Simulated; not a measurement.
# HoAl3Br: a trial structure relaxed, part 3 of 3

Aim: relax a trial structure of HoAl3Br and see where it ends.

DFT PBE, scalar-relativistic, plane waves, PAW; 4f electrons in the core of a trivalent norm-conserving potential.

**4. Full relaxation**

The end of the coarse run is made exact in the group found at a tolerance of 0.06 Å and reduced to its primitive cell.

input.yaml reads:

```yaml
crystal:
  lattice:
    - [3.8610227929, 0.0, 0.0]
    - [0.0, 3.8610227929, 0.0]
    - [0.0, 0.0, 7.7804329824]
  atoms:
    - { symbol: Ho, position: [0.0, 0.0, 0.2056656965] }
    - { symbol: Al, position: [0.5, 0.0, 0.8823805597] }
    - { symbol: Al, position: [0.0, 0.5, 0.8823805597] }
    - { symbol: Al, position: [0.0, 0.0, 0.6214691786] }
    - { symbol: Br, position: [0.5, 0.5, 0.3429049555] }
basis:
  ecutwfc: 690
kpoints:
  mp_grid: { grid: [10, 10, 6] }
hamiltonian:
  xc: pbe
  pseudopotentials:
    kind: paw
    paw: { Ho: "pseudopotentials/pbe/nc/lanthanide_3plus/Ho.nc.paw" }
scf:
  occupations: { method: gaussian, width: 0.1 }
output:
  forces: true
  stress: true
  eigenvalues: true
  write_density: true
  write_potential: true
  elf: true
  volumetric_format: npy
relax:
  adjacent_minimum: "off"
  f_tol: 0.01
  max_steps: 80
  cell: { stress_tol: 0.05 }
```

On the command line:

```
$ dft run input.yaml --threads 1 --pin off --max-ram 2560MiB --backend cpu --events-out ev --progress --plain --runs-dir out
```

Log:

```text
Warning: RAYON_NUM_THREADS=1 ignored (pool sized by the plan → 1); use --threads N
Ho: read from a norm-conserving record beside PAW files; such a site has no one-centre terms, and under a hybrid no exact exchange with its core (scaled_semilocal), whatever hamiltonian.pseudopotentials.frozen_core_exchange says
Engine: dft, x86_64-unknown-linux-gnu
Pseudopotentials: kind: paw
Pseudopotential: Ho, nc, valence charge 11, recommended cutoff 680.284656 eV (normal), <dir>
Pseudopotential: Al, paw, valence charge 3, recommended cutoff 420 eV (normal), Al.paw
Pseudopotential: Br, paw, valence charge 7, recommended cutoff 420 eV (normal), Br.paw
Functional definition: PBE
  parameter kappa = 0.804
  parameter beta = 0.06672455060314922
  exchange = pbe_x(kappa = kappa, mu = beta*pi^2/3)
  correlation = pbe_c(beta = beta)
Crystal: 5 atoms, lattice volume = 115.987 Å³
Basis set: ecut = 690 eV, 4797 PW (Γ), exchange–correlation on 72×72×144 points (8 copies of the dense FFT grid, shifted against one another)
Bands: 19, of which v1, the nominal top of the filled ones, is band 14 counted from 1 (13 counted from 0)
Symmetry: 8 space group operations
Space group: P4mm (ITA 99), of the structure as read, at distance tolerance 4.9e-5 Å
k-points: 84 of 600 (time reversal used)
Non-local potential: Ho, projectors of the file, l = 0: 2, l = 1: 2, l = 2: 2, l = 3: 1
Non-local potential: Al, projectors of the file, l = 0: 2, l = 1: 2, l = 2: 1
Non-local potential: Br, projectors of the file, l = 0: 2, l = 1: 2, l = 2: 2
PAW form: soft (Blöchl's): semilocal exchange-correlation on the pseudo side does not see the compensation charge
PAW one-centre angular grid: Al, 110 points (default); XC on 64 Gauss nodes
PAW one-centre angular grid: Br, 110 points (default); XC on 64 Gauss nodes
Initial density: superposition of atomic densities (chi_scale 0.1, normalization cell, long waves kept (reshape's long-wave potential 0.23 eV rms))
Initial wavefunctions: pseudopotential atomic-orbital guess
Functional: x = pbe(κ = 0.804, μ = 0.2195149727645171), c = pbe(β = 0.06672455060314922)
SCF iter   1: F=—  HF=-5604.830765 eV  |F-HF|=—  |Δ(HF+E_count)|=         —  Δρ=6.70e-2  dr2=3.79e1  ethr=3.10e-3  ⟨swp⟩=7.9  Hψ=10218  notcnv=0
preconditioner: auto → Kerker (q_TF=auto, 2.140 Å⁻¹)  [metal: Δε(μ)=0.001 eV  Ē_g=6.496 eV  σ=0.100 eV  W_gap=0.01  n_scr=16 (ndim 8)  ℏωp=15.0 eV  f_vac=0.000  D(μ)=2.18/eV (n_scr^D=16)]
SCF iter   2: F=—  HF=-5600.440649 eV  |F-HF|=—  |Δ(HF+E_count)|=    4.39e0  Δρ=3.09e-2  dr2=1.21e1  ethr=3.10e-3  ⟨swp⟩=3.6  Hψ=3917  notcnv=0  defer=56
SCF iter   3: F=—  HF=-5598.603391 eV  |F-HF|=—  |Δ(HF+E_count)|=    1.84e0  Δρ=1.25e-2  dr2=6.25e-1  ethr=3.10e-3  ⟨swp⟩=4.1  Hψ=3916  notcnv=0  defer=55
SCF iter   4: F=—  HF=-5598.463112 eV  |F-HF|=—  |Δ(HF+E_count)|=   1.40e-1  Δρ=5.28e-3  dr2=9.18e-2  ethr=2.31e-3  ⟨swp⟩=2.9  Hψ=2791  notcnv=0  defer=57
SCF iter   5: F=—  HF=-5598.448698 eV  |F-HF|=—  |Δ(HF+E_count)|=   1.44e-2  Δρ=1.11e-3  dr2=1.93e-3  ethr=3.40e-4  ⟨swp⟩=2.5  Hψ=2600  notcnv=0  defer=57
SCF iter   6: F=—  HF=-5598.449066 eV  |F-HF|=—  |Δ(HF+E_count)|=   3.68e-4  Δρ=2.26e-4  dr2=1.41e-4  ethr=7.14e-6  ⟨swp⟩=2.4  Hψ=3145  notcnv=0  defer=57
SCF iter   7: F=—  HF=-5598.449093 eV  |F-HF|=—  |Δ(HF+E_count)|=   2.70e-5  Δρ=5.75e-5  dr2=1.11e-5  ethr=5.21e-7  ⟨swp⟩=2.2  Hψ=2301  notcnv=0  defer=57
SCF iter   8: F=—  HF=-5598.449142 eV  |F-HF|=—  |Δ(HF+E_count)|=   4.94e-5  Δρ=1.44e-5  dr2=4.95e-7  ethr=4.12e-8  ⟨swp⟩=2.2  Hψ=2404  notcnv=0  defer=57
SCF iter   9: F=-5598.449143 eV  HF=-5598.449143 eV  |F-HF|=9.27e-9  |Δ(HF+E_count)|=   4.26e-8  Δρ=3.65e-6  dr2=3.74e-8  ethr=3.70e-10  ⟨swp⟩=18.3  Hψ=17358  notcnv=0
SCF 1 converged in 9 iterations: F = -5598.449143 eV  dr2 = 3.74e-8
relax step   1: F+E_penalty+E_count = -5598.44914253 eV  Δ(F+E_penalty+E_count) = +0.000e0 eV  max|allowed force component| = 1.798e-1 eV/Å  Δτ_max = 0.0000 Å  P = +0.001 GPa  Ω = 115.987 Å³  (9 SCF iters, dr2 threshold 1.00e-7 eV, accepted)
Crystal: 5 atoms, lattice volume = 116.206 Å³
Basis set: ecut = 690 eV, 4765 PW (Γ), exchange–correlation on 72×72×144 points (8 copies of the dense FFT grid, shifted against one another)
Initial density: handed on by an earlier stage of this run
Initial wavefunctions: those handed on with the density
iter 1 solved again at ethr=1.58e-4 eV; its pass at ethr=3.10e-3 eV (dr2=4.27e-2 eV) is discarded
SCF iter   1: F=—  HF=-5598.462089 eV  |F-HF|=—  |Δ(HF+E_count)|=         —  Δρ=2.85e-3  dr2=4.24e-2  ethr=1.58e-4  ⟨swp⟩=1.0  Hψ=10700  notcnv=0
preconditioner: auto → Kerker (q_TF=auto, 2.139 Å⁻¹)  [metal: Δε(μ)=0.024 eV  Ē_g=5.937 eV  σ=0.100 eV  W_gap=0.14  n_scr=16 (ndim 8)  ℏωp=14.2 eV  f_vac=0.000  D(μ)=3.92/eV (n_scr^D=38)]
SCF iter   2: F=—  HF=-5598.457057 eV  |F-HF|=—  |Δ(HF+E_count)|=   5.03e-3  Δρ=1.56e-3  dr2=1.26e-2  ethr=1.57e-4  ⟨swp⟩=1.0  Hψ=1596  notcnv=0
SCF iter   3: F=—  HF=-5598.454628 eV  |F-HF|=—  |Δ(HF+E_count)|=   2.43e-3  Δρ=2.95e-4  dr2=2.85e-4  ethr=4.66e-5  ⟨swp⟩=2.1  Hψ=2447  notcnv=0
SCF iter   4: F=—  HF=-5598.454630 eV  |F-HF|=—  |Δ(HF+E_count)|=   2.15e-6  Δρ=1.14e-4  dr2=2.24e-5  ethr=1.06e-6  ⟨swp⟩=2.2  Hψ=2674  notcnv=0
SCF iter   5: F=—  HF=-5598.454629 eV  |F-HF|=—  |Δ(HF+E_count)|=   1.89e-6  Δρ=2.86e-5  dr2=2.06e-6  ethr=8.30e-8  ⟨swp⟩=3.0  Hψ=2946  notcnv=0
SCF iter   6: F=-5598.454629 eV  HF=-5598.454629 eV  |F-HF|=2.48e-8  |Δ(HF+E_count)|=   1.29e-7  Δρ=8.63e-6  dr2=1.56e-7  ethr=1.85e-9  ⟨swp⟩=14.0  Hψ=15351  notcnv=0
SCF 2 converged in 6 iterations: F = -5598.454629 eV  dr2 = 1.56e-7
relax step   2: F+E_penalty+E_count = -5598.45462869 eV  Δ(F+E_penalty+E_count) = -5.486e-3 eV  max|allowed force component| = 1.139e-1 eV/Å  Δτ_max = 0.0414 Å  P = +0.168 GPa  Ω = 116.206 Å³  energy of the carried Pulay correction = -3.849e-6 eV  (6 SCF iters, dr2 threshold 5.00e-7 eV, accepted)
Crystal: 5 atoms, lattice volume = 116.156 Å³
Basis set: ecut = 690 eV, 4813 PW (Γ), exchange–correlation on 72×72×144 points (8 copies of the dense FFT grid, shifted against one another)
iter 1 solved again at ethr=6.62e-5 eV; its pass at ethr=3.10e-3 eV (dr2=1.79e-2 eV) is discarded
SCF iter   1: F=—  HF=-5598.459651 eV  |F-HF|=—  |Δ(HF+E_count)|=         —  Δρ=1.77e-3  dr2=1.83e-2  ethr=6.62e-5  ⟨swp⟩=1.0  Hψ=9431  notcnv=0
preconditioner: auto → Kerker (q_TF=auto, 2.139 Å⁻¹)  [metal: Δε(μ)=0.018 eV  Ē_g=5.944 eV  σ=0.100 eV  W_gap=0.10  n_scr=16 (ndim 8)  ℏωp=14.2 eV  f_vac=0.000  D(μ)=3.96/eV (n_scr^D=38)]
SCF iter   2: F=—  HF=-5598.457267 eV  |F-HF|=—  |Δ(HF+E_count)|=   2.38e-3  Δρ=9.34e-4  dr2=4.81e-3  ethr=6.62e-5  ⟨swp⟩=1.0  Hψ=1598  notcnv=0
SCF iter   3: F=—  HF=-5598.456401 eV  |F-HF|=—  |Δ(HF+E_count)|=   8.66e-4  Δρ=1.54e-4  dr2=4.97e-5  ethr=1.78e-5  ⟨swp⟩=2.1  Hψ=1911  notcnv=0
SCF iter   4: F=—  HF=-5598.456447 eV  |F-HF|=—  |Δ(HF+E_count)|=   4.57e-5  Δρ=4.74e-5  dr2=4.76e-6  ethr=1.84e-7  ⟨swp⟩=2.6  Hψ=2695  notcnv=0
SCF iter   5: F=-5598.456447 eV  HF=-5598.456447 eV  |F-HF|=1.98e-7  |Δ(HF+E_count)|=   1.47e-7  Δρ=1.17e-5  dr2=4.61e-7  ethr=1.85e-9  ⟨swp⟩=14.2  Hψ=15634  notcnv=0
SCF 3 converged in 5 iterations: F = -5598.456447 eV  dr2 = 4.61e-7
relax step   3: F+E_penalty+E_count = -5598.45644676 eV  Δ(F+E_penalty+E_count) = -1.818e-3 eV  max|allowed force component| = 1.087e-1 eV/Å  Δτ_max = 0.0291 Å  P = +0.116 GPa  Ω = 116.156 Å³  energy of the carried Pulay correction = -2.962e-6 eV  (5 SCF iters, dr2 threshold 5.00e-7 eV, accepted)
Crystal: 5 atoms, lattice volume = 116.430 Å³
iter 1 solved again at ethr=3.03e-5 eV; its pass at ethr=3.10e-3 eV (dr2=8.17e-3 eV) is discarded
SCF iter   1: F=—  HF=-5598.459445 eV  |F-HF|=—  |Δ(HF+E_count)|=         —  Δρ=1.07e-3  dr2=8.20e-3  ethr=3.03e-5  ⟨swp⟩=1.0  Hψ=9354  notcnv=0
preconditioner: auto → Kerker (q_TF=auto, 2.138 Å⁻¹)  [metal: Δε(μ)=0.041 eV  Ē_g=5.921 eV  σ=0.100 eV  W_gap=0.22  n_scr=16 (ndim 8)  ℏωp=14.2 eV  f_vac=0.000  D(μ)=3.85/eV (n_scr^D=38)]
SCF iter   2: F=—  HF=-5598.458497 eV  |F-HF|=—  |Δ(HF+E_count)|=   9.48e-4  Δρ=5.48e-4  dr2=2.39e-3  ethr=3.03e-5  ⟨swp⟩=1.0  Hψ=1596  notcnv=0
SCF iter   3: F=—  HF=-5598.458121 eV  |F-HF|=—  |Δ(HF+E_count)|=   3.76e-4  Δρ=1.17e-4  dr2=3.86e-5  ethr=8.83e-6  ⟨swp⟩=2.0  Hψ=1764  notcnv=0
SCF iter   4: F=—  HF=-5598.458163 eV  |F-HF|=—  |Δ(HF+E_count)|=   4.16e-5  Δρ=4.57e-5  dr2=3.12e-6  ethr=1.43e-7  ⟨swp⟩=2.3  Hψ=2665  notcnv=0
SCF iter   5: F=-5598.458162 eV  HF=-5598.458162 eV  |F-HF|=1.07e-7  |Δ(HF+E_count)|=   1.48e-7  Δρ=8.97e-6  dr2=2.78e-7  ethr=1.85e-9  ⟨swp⟩=14.1  Hψ=15285  notcnv=0
SCF 4 converged in 5 iterations: F = -5598.458162 eV  dr2 = 2.78e-7
relax step   4: F+E_penalty+E_count = -5598.45816229 eV  Δ(F+E_penalty+E_count) = -1.716e-3 eV  max|allowed force component| = 1.486e-3 eV/Å  Δτ_max = 0.0159 Å  P = -0.030 GPa  Ω = 116.430 Å³  energy of the carried Pulay correction = -7.772e-6 eV  (5 SCF iters, dr2 threshold 5.00e-7 eV, accepted)
Initial wavefunctions: pseudopotential atomic-orbital guess (no wavefunctions were taken with the density)
iter 1 solved again at ethr=1.42e-7 eV; its pass at ethr=3.10e-3 eV (dr2=3.84e-5 eV) is discarded
SCF iter   1: F=—  HF=-5598.458125 eV  |F-HF|=—  |Δ(HF+E_count)|=         —  Δρ=1.04e-5  dr2=2.76e-7  ethr=1.42e-7  ⟨swp⟩=4.4  Hψ=15739  notcnv=0
preconditioner: auto → Kerker (q_TF=auto, 2.138 Å⁻¹)  [metal: Δε(μ)=0.007 eV  Ē_g=5.925 eV  σ=0.100 eV  W_gap=0.04  n_scr=16 (ndim 8)  ℏωp=14.2 eV  f_vac=0.000  D(μ)=3.85/eV (n_scr^D=38)]
SCF iter   2: F=—  HF=-5598.458172 eV  |F-HF|=—  |Δ(HF+E_count)|=   4.68e-5  Δρ=6.86e-6  dr2=1.47e-7  ethr=1.02e-9  ⟨swp⟩=2.6  Hψ=2604  notcnv=0
SCF iter   3: F=—  HF=-5598.458172 eV  |F-HF|=—  |Δ(HF+E_count)|=   5.38e-8  Δρ=1.50e-6  dr2=5.97e-9  ethr=5.43e-10  ⟨swp⟩=2.2  Hψ=2225  notcnv=0
SCF iter   4: F=—  HF=-5598.458172 eV  |F-HF|=—  |Δ(HF+E_count)|=   2.84e-9  Δρ=3.60e-7  dr2=2.00e-10  ethr=2.21e-11  ⟨swp⟩=2.1  Hψ=2536  notcnv=0
SCF iter   5: F=-5598.458172 eV  HF=-5598.458172 eV  |F-HF|=9.09e-13  |Δ(HF+E_count)|=  1.68e-10  Δρ=6.76e-8  dr2=8.41e-12  ethr=1.00e-12  ⟨swp⟩=9.2  Hψ=10336  notcnv=0
SCF 5 converged in 5 iterations: F = -5598.458172 eV  dr2 = 8.41e-12
relax step   5: F+E_penalty+E_count = -5598.45817233 eV  Δ(F+E_penalty+E_count) = -1.004e-5 eV  max|allowed force component| = 1.482e-3 eV/Å  Δτ_max = 0.0000 Å  P = -0.030 GPa  Ω = 116.430 Å³  stress off target by 3.87e-2 GPa  SCF on the basis re-selected at this cell (its energy is not comparable with the rows above)  (5 SCF iters)
basis re-selected at this cell: Δ(F+E_penalty+E_count) = -1.004e-5 eV, ΔP = -0.000 GPa vs the last step (what re-selecting the basis moved, of the pressure what is left beyond the Pulay correction that the steps carried, after the strain that the cell walked since its last selection, with what the two solves' SCF thresholds leave and, on support functions, any second-order correction that the steps lacked; it is no measure of the basis error at this ecutwfc). This SCF's stress stands 3.87e-2 GPa from its target on what of the cell is left free (relax.cell.stress_tol is 5.00e-2 GPa) and its largest allowed force component is 1.48e-3 eV/Å (relax.f_tol is 1.00e-2 eV/Å): within both
SCF converged after 5 iterations
Free energy (F): -5598.458172 eV
Harris-Foulkes:  -5598.458172 eV  (|F-HF|=9.09e-13)
Internal energy: -5598.438930 eV  (E = F + TS)
E sigma→0 (E₀):  -5598.448551 eV
Entropy (-TS):   -0.019242 eV (-3.848 meV/atom)
Fermi energy:    7.137415 eV
--- Per-component energies (eV) ---
  E_band       = -149.958306
  E_kinetic    = 492.231509
  E_local      = -1187.530701  (includes V_loc(G=0)·N_el)
  E_nonlocal   = 117.190993
  E_hartree    = 421.092421
  E_xc         = -682.720205
  E_vxc        = -391.037826  (∫ρ·V_xc dr)
  E_paw        = -3649.080352  (= ΣΔE_a)
  E_vpaw       = -22.997133  (= ΣTr[D̂ρ^β])
  E_aug_tail   = -0.000001  (compensation charges beyond the density's cutoff)
  E_ewald      = -1109.622595
  E_smearing   = -0.019242  (= −TS)
  E_closure    = 0.000000  (closes the sum)
  Σ components = -5598.458172   (vs F -5598.458172, Δ=0.00e0)
--- Forces (eV/Å), atoms counted from 1 ---
  atom   1  Ho    -0.00000000    -0.00000000     0.00019964
  atom   2  Al    -0.00000000     0.00000000    -0.00044494
  atom   3  Al     0.00000000    -0.00000000    -0.00044494
  atom   4  Al     0.00000000     0.00000000     0.00148211
  atom   5  Br     0.00000000     0.00000000    -0.00079359
  max |Σ_I F_I| component: 1.72e-6 eV/Å
--- Stress (GPa, compression-positive) ---
       -0.026086      -0.000000      -0.000000
       -0.000000      -0.026086       0.000000
       -0.000000       0.000000      -0.038743
  P = ⅓ Tr σ = -0.0303 GPa (-0.303 kbar)
--- Band table (eV; the first three rows and the last of 84) ---
  k-point 0: bands = ["-42.4269", "-17.2348", "-17.2348", "-17.2071", "-9.7335", "-1.4413", "1.0226", "2.7306", "2.7306", "4.2232", "5.5835", "6.2117", "7.0010", "7.0010", "8.7309", "9.3111", "9.8021", "9.8021", "9.9711"]
  k-point 1: bands = ["-42.4269", "-17.2348", "-17.2348", "-17.2071", "-9.7333", "-1.4604", "1.1481", "2.7303", "2.7303", "3.7338", "6.1274", "6.2202", "6.9918", "6.9918", "8.8246", "9.2235", "9.8806", "9.8806", "9.9676"]
  k-point 2: bands = ["-42.4269", "-17.2348", "-17.2348", "-17.2072", "-9.7329", "-1.4967", "1.4814", "2.7297", "2.7297", "2.9990", "6.2375", "6.9738", "6.9738", "6.9839", "9.0448", "9.0716", "9.4836", "9.9730", "10.0601"]
  k-point 83: bands = ["-42.4177", "-17.3651", "-17.3651", "-17.1621", "-9.4411", "1.3133", "1.3133", "2.3353", "2.3697", "3.1692", "3.1692", "4.8597", "5.0594", "6.6878", "6.6878", "9.3240", "9.7635", "9.9078", "9.9078"]
--- Relaxed structure (4 steps of the walk, 4 accepted, 1 SCFs on fresh bases) ---
  F+E_penalty+E_count = -5598.45817233 eV   max|allowed force component| = 1.482e-3 eV/Å   (the final SCF, on the basis selected at the relaxed cell)
  cell:  # Å, volume = 116.4302 Å³
    - [3.8837654791473244, -1.3723004154055137e-33, -4.031588875281949e-18]
    - [-1.2960615034385406e-33, 3.8837654791473244, -5.7941573094899465e-33]
    - [-8.124144492076558e-18, -1.1675935381388777e-32, 7.718977120558232]
  atoms:
    - { symbol: Ho, position: [-1.2444574759992547e-18, 8.51723897120847e-34, 0.2024871367345573] }
    - { symbol: Al, position: [0.5, -1.4590292234720213e-34, 0.8825447268032673] }
    - { symbol: Al, position: [6.427407192251419e-20, 0.5, 0.8825447268032673] }
    - { symbol: Al, position: [2.2872289717389758e-18, -5.948349911078244e-34, 0.627311157232566] }
    - { symbol: Br, position: [0.5, 0.5, 0.33991320242634243] }
```

Run time: 6.5 min. Hardware: 1 thread of Intel Xeon at 2.50GHz (Skylake/Cascade Lake), shared host; peak memory 0.67 GiB.

Step by step:

```
step  energy from step 1 (eV/cell)  largest force component (eV/Å)  pressure (GPa)  volume (Å³)
   1                        0.0000                          0.1798            0.00       115.99
   2                       -0.0055                          0.1139            0.17       116.21
   3                       -0.0073                          0.1087            0.12       116.16
   4                       -0.0090                          0.0015           -0.03       116.43
   5                       -0.0090                          0.0015           -0.03       116.43
```

Step 1 is the start. Step 5 repeats the geometry before it on a plane-wave basis chosen anew for that cell, so its energy need not be comparable with the rows above.

|  | before | after | change |
| --- | --- | --- | --- |
| a (Å) | 3.861 | 3.884 | +0.6 % |
| b (Å) | 3.861 | 3.884 | +0.6 % |
| c (Å) | 7.780 | 7.719 | -0.8 % |
| volume (Å³/atom) | 23.20 | 23.29 | +0.4 % |
| shortest distance (Å) | 2.730 | 2.746 | +0.6 % |
| space group (0.01 Å) | P4mm | P4mm | same |

The run keeps the 8 symmetry operations of the start, so it could not have lowered the symmetry.

Density in a lattice plane of the grid's cell (edges 3.88 and 7.72 Å, at 0.000 of the third edge), which holds Ho and Al.

Ten even steps from ' ' (0.04 e/Å³) to '@' (2.98 e/Å³):
```
                        
                        
                        
                        
                        
                        
                        
                        
                        
                        
                        
                        
..                      
**==::              ::==
%%@@**..          ..**@@
::%%%%::          ::%%%%
@@@@++..          ..++@@
++--..              ..--
                        
                        
```
Columns run along the first of these edges and rows up along the second, over one cell in 12 and 20 even steps from the bottom left corner. Atoms in the plane (fractional): Ho at (1.00, 0.20), Al at (0.50, 0.88), Al at (0.00, 0.63).

ELF in the same plane.

Values, 12 rows by 6 columns:
```
0.25 0.48 0.31 0.21 0.31 0.48
0.29 0.51 0.40 0.12 0.40 0.51
0.39 0.66 0.75 0.67 0.75 0.66
0.27 0.42 0.68 0.51 0.68 0.42
0.27 0.51 0.54 0.19 0.54 0.51
0.97 0.91 0.32 0.05 0.32 0.91
0.63 0.46 0.09 0.03 0.09 0.46
0.50 0.18 0.05 0.08 0.05 0.18
0.52 0.84 0.09 0.12 0.09 0.84
0.33 0.84 0.13 0.31 0.13 0.84
0.61 0.26 0.41 0.78 0.41 0.26
0.11 0.36 0.77 0.79 0.77 0.36
```
Columns run along the first of these edges and rows up along the second, over one cell in 6 and 12 even steps from the bottom left corner. Atoms in the plane (fractional): Ho at (1.00, 0.20), Al at (0.50, 0.88), Al at (0.00, 0.63).

Both are smooth fields of the valence electrons: close to the nuclei they are not physical.

Outside the cores ELF peaks at 0.99 on the Al–Ho line, 1.1 Å from Al; 0.91 beside Br, off the lines to its neighbours, 0.7 Å from Br; 0.88 in the shell around Br, 0.9 Å from Br.

**5. Variant: xc pbesol, occupations.width 0.005, chi_scale 0.0**

input.yaml reads:

```yaml
crystal:
  lattice:
    - [3.8837654791, 0.0, 0.0]
    - [0.0, 3.8837654791, 0.0]
    - [0.0, 0.0, 7.7189771206]
  atoms:
    - { symbol: Ho, position: [0.0, 0.0, 0.2024871367] }
    - { symbol: Al, position: [0.5, 0.0, 0.8825447268] }
    - { symbol: Al, position: [0.0, 0.5, 0.8825447268] }
    - { symbol: Al, position: [0.0, 0.0, 0.6273111572] }
    - { symbol: Br, position: [0.5, 0.5, 0.3399132024] }
basis:
  ecutwfc: 690
kpoints:
  mp_grid: { grid: [10, 10, 6] }
hamiltonian:
  xc: pbesol
  pseudopotentials:
    kind: paw
    paw: { Ho: "pseudopotentials/pbe/nc/lanthanide_3plus/Ho.nc.paw" }
scf:
  occupations: { method: gaussian, width: 0.005 }
  initial_density: { chi_scale: 0.0 }
output:
  forces: true
  eigenvalues: true
  stress: true
```

On the command line:

```
$ dft run input.yaml --threads 1 --pin off --max-ram 2560MiB --backend cpu --events-out ev --progress --plain --runs-dir out
```

Log, shortened:

```text
Warning: <dir> the record states the generating functional pbe (its physics header spells it `PBE`), which answers neither for hamiltonian.xc's functional nor for the pbesol family's — results may be inconsistent (PPs are generated against a specific XC)
Warning: RAYON_NUM_THREADS=1 ignored (pool sized by the plan → 1); use --threads N
Ho: read from a norm-conserving record beside PAW files; such a site has no one-centre terms, and under a hybrid no exact exchange with its core (scaled_semilocal), whatever hamiltonian.pseudopotentials.frozen_core_exchange says
[...]
[... 1 set-up line as earlier in the session ...]
[...]
  atom   3  Al     0.00000000     0.00000000     0.04534522
  atom   4  Al     0.00000000     0.00000000    -0.02173101
  atom   5  Br    -0.00000000     0.00000000    -0.12204191
[...]
--- Stress (GPa, compression-positive) ---
       -2.254797       0.000000      -0.000000
        0.000000      -2.254797       0.000000
       -0.000000       0.000000      -2.095459
  P = ⅓ Tr σ = -2.2017 GPa (-22.017 kbar)
--- Band table (eV; the first three rows and the last of 84) ---
  k-point 0: bands = ["-42.3110", "-17.1768", "-17.1768", "-17.1595", "-9.8261", "-1.5226", "0.9146", "2.6479", "2.6479", "4.1477", "5.4628", "6.0897", "6.9177", "6.9177", "8.6062", "9.2215", "9.7003", "9.7003", "9.8491"]
[...]
```

Run time: 86 s. Hardware: 1 thread of Intel Xeon at 2.50GHz (Skylake/Cascade Lake), shared host; peak memory 0.62 GiB.

```tsv
run	ending	energy change	pressure (GPa)	gap (eV)	force (eV/Å)	cycles	time
step 4	converged	-	0.0	0.00	0.00	-	6.5 min
variant	converged	not comparable	-2.2	0.00	0.12	11	86 s
```

After a change of functional the difference of the totals has no physical meaning; the pressure goes from 0.0 to -2.2 GPa and the largest force goes from 0.00 to 0.12 eV/Å. The smearing changed too.

**6. Summary of results**

This closing draws on all 3 parts. Changes of volume or cell count from the first structure of part 1.

| quantity | value |
| --- | --- |
| symmetry at the end (tolerance 0.05 Å) | space group P4mm (No. 99) |
| conventional cell | a = 3.884 Å, b = 3.884 Å, c = 7.719 Å, α = 90.00°, β = 90.00°, γ = 90.00° |
| volume | 23.29 Å³/atom |
| energy over the elements | -0.28 eV/atom |
| gap on the mesh | none (metal) |

The space group P4mm (No. 99) is kept, and the volume per atom grows by 32.3 % from the first guess. A negative formation energy is needed for stability but isn't enough; other structures and compounds were not set against it here. No finished test with a distortion of lower symmetry is shown, so the end may be a saddle point. Spin-orbit coupling is left out for Ho. The final runs have no spin polarisation, so a magnetic state may lie lower. The lanthanide's 4f electrons sit in the core of its potential, so it is trivalent by construction and shows no f bands or moments.

